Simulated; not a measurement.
# FH3O2SeZr: single points with varied inputs

Aim: run FH3O2SeZr under a spread of inputs, and see what each costs and gives.

Computed with an electronic-structure code, Gaussian basis. Level: the settings change from run to run.

## Step 1: The molecule

The geometry comes from an earlier relaxation with PBE0-D4 in a triple-zeta def2 set; it is a stationary point, not always the lowest conformer. Zr takes a core potential in def2 sets; no spin-orbit term is included.

SMILES `[OH][Zr]([OH])([F])[SeH]`, 8 atoms, charge 0, spin multiplicity 1.

Atoms are counted from 1 here; the program's logs count them from 0.

Bond lengths: O1–Zr2 1.905 Å, O1–H6 0.953 Å, Zr2–O3 1.901 Å, Zr2–F4 1.909 Å, Zr2–Se5 2.606 Å, O3–H7 0.953 Å, Se5–H8 1.473 Å. Angles: Zr2–O1–H6 169.1°, O1–Zr2–O3 114.0°, O1–Zr2–F4 107.7°, O1–Zr2–Se5 109.2°, O3–Zr2–F4 110.4°, O3–Zr2–Se5 104.8°, F4–Zr2–Se5 110.6°, Zr2–O3–H7 168.6°, Zr2–Se5–H8 89.4°.

## Step 2: HSE06/def2-SVP

Set apart from the defaults: charge +1, multiplicity 2, D4 dispersion, relativity set to scalar.

in.yaml

```yaml
crystal:
  periodic: [false, false, false]
  atoms:
    - {symbol: O, position_ang: [-0.602243, 1.612458, -0.225837]}
    - {symbol: Zr, position_ang: [0.085464, -0.159932, -0.344850]}
    - {symbol: O, position_ang: [1.971299, -0.275140, -0.132402]}
    - {symbol: F, position_ang: [-0.437918, -0.874602, -2.035986]}
    - {symbol: Se, position_ang: [-0.893577, -1.592567, 1.598942]}
    - {symbol: H, position_ang: [-0.795836, 2.532169, -0.069935]}
    - {symbol: H, position_ang: [2.912616, -0.146007, -0.056629]}
    - {symbol: H, position_ang: [-2.239804, -1.096378, 1.266718]}
basis:
  gaussian: {orbitals: def2-SVP}
total_charge: 1
magnetization: {spin_polarized: true, initial_magnetization: 1}
hamiltonian: {xc: {name: HSE06}, dispersion: d4, pseudopotentials: {relativity: scalar}}
```

Launch:

```sh
dft run in.yaml --threads 4 --pin off --events-out ev --progress --plain --max-ram 10444MiB
```

Log:

```text
Functional definition: HSE06
  name "HSE06"
  cite "Heyd, Scuseria & Ernzerhof, J. Chem. Phys. 118, 8207 (2003) doi:10.1063/1.1564060"
  cite "Krukau, Vydrov, Izmaylov & Scuseria, J. Chem. Phys. 125, 224106 (2006) doi:10.1063/1.2404663"
  cite "Heyd & Scuseria, J. Chem. Phys. 120, 7274 (2004) doi:10.1063/1.1668634"
  cite "Ernzerhof & Perdew, J. Chem. Phys. 109, 3313 (1998) doi:10.1063/1.476928"
  cite "Perdew, Burke & Ernzerhof, Phys. Rev. Lett. 77, 3865 (1996) doi:10.1103/PhysRevLett.77.3865"
  parent pbe
  parameter a = 0.25
  parameter omega = 0.11/bohr
  # The whole range is PBE's own exchange, as in plane waves. The composition of these papers is wPBEh.
  exchange = pbe_x - a*pbe_x_sr(omega) + a*exact_x_sr(omega)
  correlation = pbe_c
1178 factors; integrals over basis functions are off by at most 9.6e-4 eV
96 factors; integrals over basis functions are off by at most 9.8e-7 eV
mean field evaluation 1: about -74038.8185 eV, gradient 7.9e1 eV
mean field evaluation 2: about -73767.4460 eV, gradient 2.3e2 eV
mean field evaluation 4: about -74060.6721 eV, gradient 1.1e1 eV
mean field evaluation 8: about -74061.2471 eV, gradient 6.2e-1 eV
mean field evaluation 16: about -74061.3814 eV, gradient 2.2e-3 eV
mean field -74061.38137710 eV, -2721.7055650010 hartree, gradient 3.5e-5 eV, S^2 0.753361; 2 other end points of the search recorded, 0 dependent functions left out
reference -74061.38146245 eV, -2721.7055681376 hartree; 37, 36 occupied and 83, 84 virtual orbitals, 1178 factors
Total energy: -74061.52200195 eV, -2721.7107328690 hartree
Relativity: scalar
```

Run time: 5.5 s. Hardware: 4 threads of Arm Neoverse V1, shared host; peak memory 0.45 GiB.

⟨S²⟩ 0.753.

## Step 3: CCSD(T)/def2-mTZVP

This run has correlated electrons set to outside_noble_gas, high accuracy.

Changes to in.yaml since step 2:

```diff
@@ -12,5 +12,5 @@
 basis:
-  gaussian: {orbitals: def2-SVP}
-total_charge: 1
-magnetization: {spin_polarized: true, initial_magnetization: 1}
-hamiltonian: {xc: {name: HSE06}, dispersion: d4, pseudopotentials: {relativity: scalar}}
+  gaussian: {orbitals: def2-mTZVP}
+hamiltonian: {xc: {name: HF}}
+correlation: {method: ccsd_t, electrons: outside_noble_gas}
+accuracy: high
```

The command is unchanged.

Log:

```text
Functional definition: HF
  name "HF"
  cite "Fock, Z. Phys. 61, 126 (1930) doi:10.1007/BF01340294"
  parent pbe
  exchange = exact_x
  correlation = 0
2746 factors; integrals over basis functions are off by at most 5.1e-8 eV
mean field evaluation 1: about -73398.7849 eV, gradient 6.5e1 eV
mean field evaluation 2: about -73398.8435 eV, gradient 6.5e1 eV
mean field evaluation 4: about -73406.0842 eV, gradient 3.0e0 eV
mean field evaluation 8: about -73406.1362 eV, gradient 2.9e-1 eV
mean field evaluation 16: about -73406.1369 eV, gradient 1.3e-8 eV
mean field -73406.13685545 eV, -2697.6257729711 hartree, gradient 1.9e-8 eV, S^2 0.000000; 0 other end points of the search recorded, 0 dependent functions left out
21 core orbitals not correlated: weight in the atoms' cores, before any rotation towards them, 0.740 or more for the frozen orbitals, at most 0.247 for the correlated occupied ones
reference -73406.13685545 eV, -2697.6257729711 hartree; 16, 16 occupied and 108, 108 virtual orbitals, 2746 factors
second order -22.44413323 eV of doubles, -0.00000000 eV of singles
cycle   1  -21.80120844 eV  change    6.4e-1 eV  update   1.6e-1
cycle   2  -22.46383650 eV  change   -6.6e-1 eV  update   6.1e-2
cycle   3  -22.64405078 eV  change   -1.8e-1 eV  update   2.6e-2
cycle   4  -22.63673154 eV  change    7.3e-3 eV  update   6.0e-3
cycle   5  -22.63090493 eV  change    5.8e-3 eV  update   2.1e-3
cycle   6  -22.63214628 eV  change   -1.2e-3 eV  update   9.0e-4
cycle   7  -22.63200546 eV  change    1.4e-4 eV  update   2.8e-4
cycle   8  -22.63165211 eV  change    3.5e-4 eV  update   1.2e-4
cycle   9  -22.63172084 eV  change   -6.9e-5 eV  update   3.9e-5
cycle  10  -22.63175190 eV  change   -3.1e-5 eV  update   1.4e-5
cycle  11  -22.63173146 eV  change    2.0e-5 eV  update   5.7e-6
cycle  12  -22.63173530 eV  change   -3.8e-6 eV  update   2.2e-6
cycle  13  -22.63173619 eV  change   -9.0e-7 eV  update   8.8e-7
cycle  14  -22.63173624 eV  change   -4.7e-8 eV  update   3.5e-7
cycle  15  -22.63173671 eV  change   -4.7e-7 eV  update   1.3e-7
cycle  16  -22.63173675 eV  change   -3.8e-8 eV  update   5.9e-8
cycle  17  -22.63173690 eV  change   -1.5e-7 eV  update   1.5e-7
cycle  18  -22.63173692 eV  change   -1.3e-8 eV  update   4.1e-8
cycle  19  -22.63173693 eV  change   -9.9e-9 eV  update   1.4e-8
cycle  20  -22.63173692 eV  change    5.1e-9 eV  update   5.6e-9
cycle  21  -22.63173692 eV  change  -5.4e-10 eV  update   2.0e-9
perturbative correction -0.81028027 eV, -0.0297772507 hartree
Total energy: -73429.57887264 eV, -2698.4872512134 hartree
```

Wall time 45 s (4 threads of Arm Neoverse V1, shared host); peak memory 1.7 GiB.

T1 0.019.

## Step 4: PBE0-DH/def2-TZVP

Set apart from the defaults: charge -1, multiplicity 2.

Changes to in.yaml since step 3:

```diff
@@ -12,5 +12,6 @@
 basis:
-  gaussian: {orbitals: def2-mTZVP}
-hamiltonian: {xc: {name: HF}}
-correlation: {method: ccsd_t, electrons: outside_noble_gas}
-accuracy: high
+  gaussian: {orbitals: def2-TZVP}
+total_charge: -1
+magnetization: {spin_polarized: true, initial_magnetization: 1}
+hamiltonian: {xc: {name: PBE0-DH}}
+output: {forces: true}
```

Same command.

Log:

```text
Functional definition: PBE0-DH
  name "PBE0-DH"
  cite "Brémond & Adamo, J. Chem. Phys. 135, 024106 (2011) doi:10.1063/1.3604569"
  cite "Perdew, Burke & Ernzerhof, Phys. Rev. Lett. 77, 3865 (1996) doi:10.1103/PhysRevLett.77.3865"
  parameter a = 1/2
  parameter c = 1/8
  exchange = (1 - a)*pbe_x + a*exact_x
  correlation = (1 - c)*pbe_c + c*(mp2_os + mp2_ss)
1453 factors; integrals over basis functions are off by at most 1.4e-3 eV
mean field evaluation 1: about -73470.3997 eV, gradient 3.7e1 eV
mean field evaluation 2: about -73470.5149 eV, gradient 3.7e1 eV
mean field evaluation 4: about -73475.4911 eV, gradient 4.0e0 eV
mean field evaluation 8: about -73475.6056 eV, gradient 6.3e-1 eV
mean field evaluation 16: about -73475.6167 eV, gradient 3.2e-2 eV
mean field evaluation 32: about -73475.6170 eV, gradient 1.1e-3 eV
mean field evaluation 64: about -73475.5757 eV, gradient 2.3e-1 eV
mean field evaluation 96: about -73475.5336 eV, gradient 1.7e0 eV
mean field -73475.61695109 eV, -2700.1791193905 hartree, gradient 8.5e-7 eV, S^2 0.750686; 7 other end points of the search recorded, 0 dependent functions left out
12 core orbitals not correlated: weight in the atoms' cores, before any rotation towards them, 1.000 or more for the frozen orbitals, at most 0.000 for the correlated occupied ones
reference -73475.61698279 eV, -2700.1791205557 hartree; 26, 25 occupied and 161, 162 virtual orbitals, 1453 factors
second order -44.47137177 eV of doubles, -0.00000000 eV of singles
the calculation of the forces begins
Total energy: -73481.17590426 eV, -2700.3834071518 hartree
Atom 0 at    -0.602243     1.612458    -0.225837 Å, force    -0.171383    -0.362378    -0.054985 eV/Å
Atom 1 at     0.085464    -0.159932    -0.344850 Å, force     0.596880     0.518248     0.450637 eV/Å
Atom 2 at     1.971299    -0.275140    -0.132402 Å, force    -0.142596    -0.188116    -0.196944 eV/Å
Atom 3 at    -0.437918    -0.874602    -2.035986 Å, force    -0.070950    -0.217284    -0.290399 eV/Å
Atom 4 at    -0.893577    -1.592567     1.598942 Å, force     0.071816    -0.142147     0.077749 eV/Å
Atom 5 at    -0.795836     2.532169    -0.069935 Å, force     0.103272     0.134367     0.073039 eV/Å
Atom 6 at     2.912616    -0.146007    -0.056629 Å, force    -0.075465     0.154998    -0.019780 eV/Å
Atom 7 at    -2.239804    -1.096378     1.266718 Å, force    -0.311574     0.102311    -0.039317 eV/Å
Dipole moment:    -0.360035    -0.437506     0.203330 e Å
```

It took 89 s on 4 threads of Arm Neoverse V1, shared host; peak memory 1.1 GiB.

Largest force 0.910 eV/Å, ⟨S²⟩ 0.751.

## Step 5: PBEsol/def2-SVP

This run has atoms shaken by 0.15 Å, D3(BJ) with three-body dispersion.

in.yaml

```yaml
crystal:
  periodic: [false, false, false]
  atoms:
    - {symbol: O, position_ang: [-0.654081, 1.599647, -0.082020]}
    - {symbol: Zr, position_ang: [-0.036183, -0.059511, -0.431708]}
    - {symbol: O, position_ang: [1.999792, -0.388451, 0.083323]}
    - {symbol: F, position_ang: [-0.224151, -0.687472, -2.125850]}
    - {symbol: Se, position_ang: [-0.754762, -1.559609, 1.685602]}
    - {symbol: H, position_ang: [-0.912545, 2.421878, -0.007204]}
    - {symbol: H, position_ang: [2.749623, -0.026235, 0.181719]}
    - {symbol: H, position_ang: [-2.061107, -1.033212, 1.248604]}
basis:
  gaussian: {orbitals: def2-SVP}
hamiltonian: {xc: {name: PBEsol}, dispersion: d3bjatm}
output: {forces: true}
```

Same command.

Log:

```text
Functional definition: PBEsol
  name "PBEsol"
  cite "Perdew et al., Phys. Rev. Lett. 100, 136406 (2008) doi:10.1103/PhysRevLett.100.136406"
  cite "Perdew, Burke & Ernzerhof, Phys. Rev. Lett. 77, 3865 (1996) doi:10.1103/PhysRevLett.77.3865"
  parent pbesol
  exchange = pbesol_x
  correlation = pbesol_c
1232 factors; their error is unknown
mean field evaluation 1: about -73383.5428 eV, gradient 9.1e1 eV
mean field evaluation 2: about -73166.5766 eV, gradient 2.9e2 eV
mean field evaluation 4: about -73394.8015 eV, gradient 3.8e1 eV
mean field evaluation 8: about -73397.9547 eV, gradient 1.1e0 eV
mean field evaluation 16: about -73397.8392 eV, gradient 1.8e-3 eV
mean field -73397.83919499 eV, -2697.3208395736 hartree, gradient 5.6e-5 eV, S^2 0.000000; 0 other end points of the search recorded, 0 dependent functions left out
the calculation of the forces begins
reference -73397.83927462 eV, -2697.3208424998 hartree; 37, 37 occupied and 83, 83 virtual orbitals, 1232 factors
Total energy: -73397.92233164 eV, -2697.3238947890 hartree
Atom 0 at    -0.654081     1.599647    -0.082020 Å, force     0.989479    -3.979182    -0.435641 eV/Å
Atom 1 at    -0.036183    -0.059511    -0.431708 Å, force     5.569181    -3.787427     4.565158 eV/Å
Atom 2 at     1.999792    -0.388451     0.083323 Å, force   -12.834098    -3.979246    -2.456250 eV/Å
Atom 3 at    -0.224151    -0.687472    -2.125850 Å, force    -0.707449    -0.947559    -2.997797 eV/Å
Atom 4 at    -0.754762    -1.559609     1.685602 Å, force     0.176867     0.405317    -0.930909 eV/Å
Atom 5 at    -0.912545     2.421878    -0.007204 Å, force    -2.395688     7.496372     0.758514 eV/Å
Atom 6 at     2.749623    -0.026235     0.181719 Å, force     9.733040     4.774194     1.364644 eV/Å
Atom 7 at    -2.061107    -1.033212     1.248604 Å, force    -0.531331     0.017533     0.132281 eV/Å
Dipole moment:    -0.142919     0.916485    -0.280984 e Å
```

Run time: 1.6 s. Hardware: 4 threads of Arm Neoverse V1, shared host.

Largest force 13.659 eV/Å, dipole 4.66 D.

(Part 1 of 2 ends here.)
